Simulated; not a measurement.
This script for a frozen displacement of one atom of RbAsO3, space group Pm-3m with the program through its Python package holds a mistake.

The script, `push_rbaso3.py`:
```python
"""Energy and force of RbAsO3 as one atom is pushed off its site."""

import dft as az
import numpy as np

SCF_TOL = 1e-07
KMESH = (4, 4, 4)
FUNCTIONAL = "pbesol"
CUTOFF_EV = 510


def main() -> None:
    xtal = (
        az.Lattice.of([3.939416, 0.0, 0.0], [0.0, 3.939416, 0.0], [0.0, 0.0, 3.939416])
        .atom("Rb", [0.0, 0.0, 0.0])
        .atom("As", [0.5, 0.5, 0.5])
        .atom("O", [0.5, 0.5, 0.0])
        .atom("O", [0.5, 0.0, 0.5])
        .atom("O", [0.0, 0.5, 0.5])
    )

    inverse = np.linalg.inv(np.array(xtal.lattice.vectors))
    home = np.array(xtal.sites[2].position)
    values = np.linspace(-0.2, 0.2, 5)
    energies, pulls = [], []
    for shift in values:
        moved = xtal.move(2, to=home + shift * inverse[1])
        calculation = (
            moved.calculation()
            .scf(tolerance=SCF_TOL)
            .kpoints(mesh=KMESH)
            .occupations(az.OccupationsMethod.FIXED)
            .functional(FUNCTIONAL)
            .basis(CUTOFF_EV)
            .forces()
        )
        data = calculation.run().report
        energies.append(data["free_energy_ev"])
        pulls.append(data["forces_ev_ang"][2][1])

    # the force is minus the slope of the free energy
    print("shift (A)   dE (eV)   force along y (eV/A)")
    for shift, e, f in zip(values, energies, pulls):
        print(f"{shift:8.3f} {e - energies[2]:10.5f} {f:12.4f}")
    print(f"stiffness from energies {2 * np.polyfit(values, energies, 2)[0]:.3f}, from forces {-np.polyfit(values, pulls, 1)[0]:.3f} eV/A^2")


if __name__ == "__main__":
    main()
```

```console
$ python push_rbaso3.py
RunWarning: iter 1: σ=0 fill of 21 bands saw a band overlap (occupied 8.6509 eV > unoccupied 8.1286 eV) — on an unconverged iterate often a transient of an unconverged empty band; one that stands at [...]
RunWarning: the bands overlap at the fill by count (21 filled at each k-point of a channel): the highest filled level, 8.470001 eV at k-index 26, stands 0.5287 eV over the lowest empty one, 7.941335 [...]
RunWarning: a fill by count may have filled part of one level: at k-index 0 the highest filled band, 7.909449 eV, and the lowest empty band, 7.909449 eV, stand 4.796e-14 eV apart, within the solve's [...]
shift (A)   dE (eV)   force along y (eV/A)
  -0.200    0.05145       0.6035
  -0.100    0.01094       0.2326
   0.000    0.00000       0.0000
   0.100    0.01094      -0.2326
   0.200    0.05145      -0.6035
stiffness from energies 2.627, from forces 2.879 eV/A^2
```
(Warnings from the package without file and line, shortened, repeats left out.)

The script ran to its end, but the result can't be trusted. Why?

The fault: fixed occupations, though the bands overlap at this level of theory. Mended:

```diff
--- before
+++ after
@@ -7,2 +7,4 @@
 KMESH = (4, 4, 4)
+FILLING = "fermi_dirac"
+SIGMA = 0.1
 FUNCTIONAL = "pbesol"
@@ -31,3 +33,3 @@
             .kpoints(mesh=KMESH)
-            .occupations(az.OccupationsMethod.FIXED)
+            .occupations(FILLING, width=SIGMA)
             .functional(FUNCTIONAL)
```

The mended script runs so:

```console
$ python push_rbaso3.py
shift (A)   dE (eV)   force along y (eV/A)
  -0.200    0.07102       0.7596
  -0.100    0.01675       0.3423
   0.000    0.00000      -0.0000
   0.100    0.01675      -0.3423
   0.200    0.07102      -0.7596
stiffness from energies 3.580, from forces 3.723 eV/A^2
```

Caveats:
- The mesh is modest for a metal, so energies can be off by several to tens of meV an atom and pressures by half a GPa or more; differences at equal mesh fare better.
- In a metal a curvature from energy changes of a few meV or less hangs on mesh and smearing, in size and even in sign.
- The structure comes from a database of computed cells and needn't be a stable or known phase.
- All periodic images of the atom move with it, so the curvature is one diagonal element of the zone-centre force constants and no normal mode; a positive value doesn't exclude soft modes in which several atoms move.
- Hardware and time: 16 s on 1 thread of Arm Neoverse V2, with other jobs on the host, peak memory 0.4 GiB.

(Lines on the test bed's own set-up are left out of the output.)
